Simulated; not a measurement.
Write the native input for the program that does the following.

```
Task                  : relaxation of cell and atoms
Functional            : PBE
Potentials or basis   : built-in PAW
Cutoff                : 420 eV (not typed: the program's choice for these potentials)
k mesh                : 9 × 9 × 9
Occupations           : fermi-dirac, width 0.05 eV
Spin                  : no spin polarisation
Target pressure       : 10 GPa
Target pressure (GPa) : 10
```

Crystal: AlBW.

```
CELL_PARAMETERS angstrom
1.60080 -6.95295 0.00000
1.60080 6.95295 0.00000
0.00000 0.00000 3.10200
ATOMIC_POSITIONS crystal
Al 0.69731 0.30326 0.24143
Al 0.30022 0.70046 0.75080
B 0.54296 0.46964 0.25695
B 0.46237 0.53641 0.75409
W 0.07641 0.89570 0.76144
W 0.92074 0.09454 0.23528
```

The cell isn't the ideal one: all atoms moved at random, sigma 0.02 Å a component.

These files were run (other wordings do the same):

input.yaml

```yaml
crystal:
  lattice:
    - [1.6008, -6.95295, 0.0]
    - [1.6008, 6.95295, 0.0]
    - [0.0, 0.0, 3.102]
  atoms:
    - { symbol: Al, position: [0.69730655, 0.30326303, 0.24143251] }
    - { symbol: Al, position: [0.30022332, 0.70045526, 0.75080495] }
    - { symbol: B, position: [0.54295574, 0.46963663, 0.25695196] }
    - { symbol: B, position: [0.46236735, 0.53640701, 0.75408976] }
    - { symbol: W, position: [0.07641173, 0.89569594, 0.76144357] }
    - { symbol: W, position: [0.92073531, 0.09454213, 0.23527725] }
hamiltonian:
  xc: pbe
  pseudopotentials: { kind: paw }
kpoints:
  mp_grid: { grid: [9, 9, 9] }
scf:
  occupations: { method: fermi_dirac, width: 0.05 }
output:
  forces: true
  stress: true
  eigenvalues: true
  write_density: true
  write_potential: true
  elf: true
  volumetric_format: npy
relax:
  f_tol: 0.01
  max_steps: 40
  cell: { stress_tol: 0.05, p_target: 10.0 }
```

Potentials or basis: built-in PAW.

Command:

```sh
$ dft run input.yaml --threads 2 --pin off --max-ram 5632MiB --backend cpu --events-out ev --progress --plain --runs-dir out
```

Results of the run:

The relaxed volume is 11.26 Å³/atom, the relaxed cell is a = 7.079 Å, b = 7.079 Å, c = 3.080 Å, α = 90.00°, β = 90.00°, γ = 154.05° and the space group after relaxing (to 0.05 Å) is Cmcm (No. 63). The energy change on relaxing (the enthalpy is what falls) is -10.2 meV/atom, the ionic steps are 6 and the pressure after relaxing is 10.0 GPa. The largest force after relaxing is 0.008 eV/Å and the band gap on the k mesh is none (metal or under the smearing width).

Caveat: the plane-wave basis is chosen anew once the cell has moved, so the energies of steps on either side of that aren't comparable.

Run time: 3.9 min on 2 threads of Intel(R) Xeon(R) Processor @ 2.70GHz (shared host), peak memory 0.83 GiB.
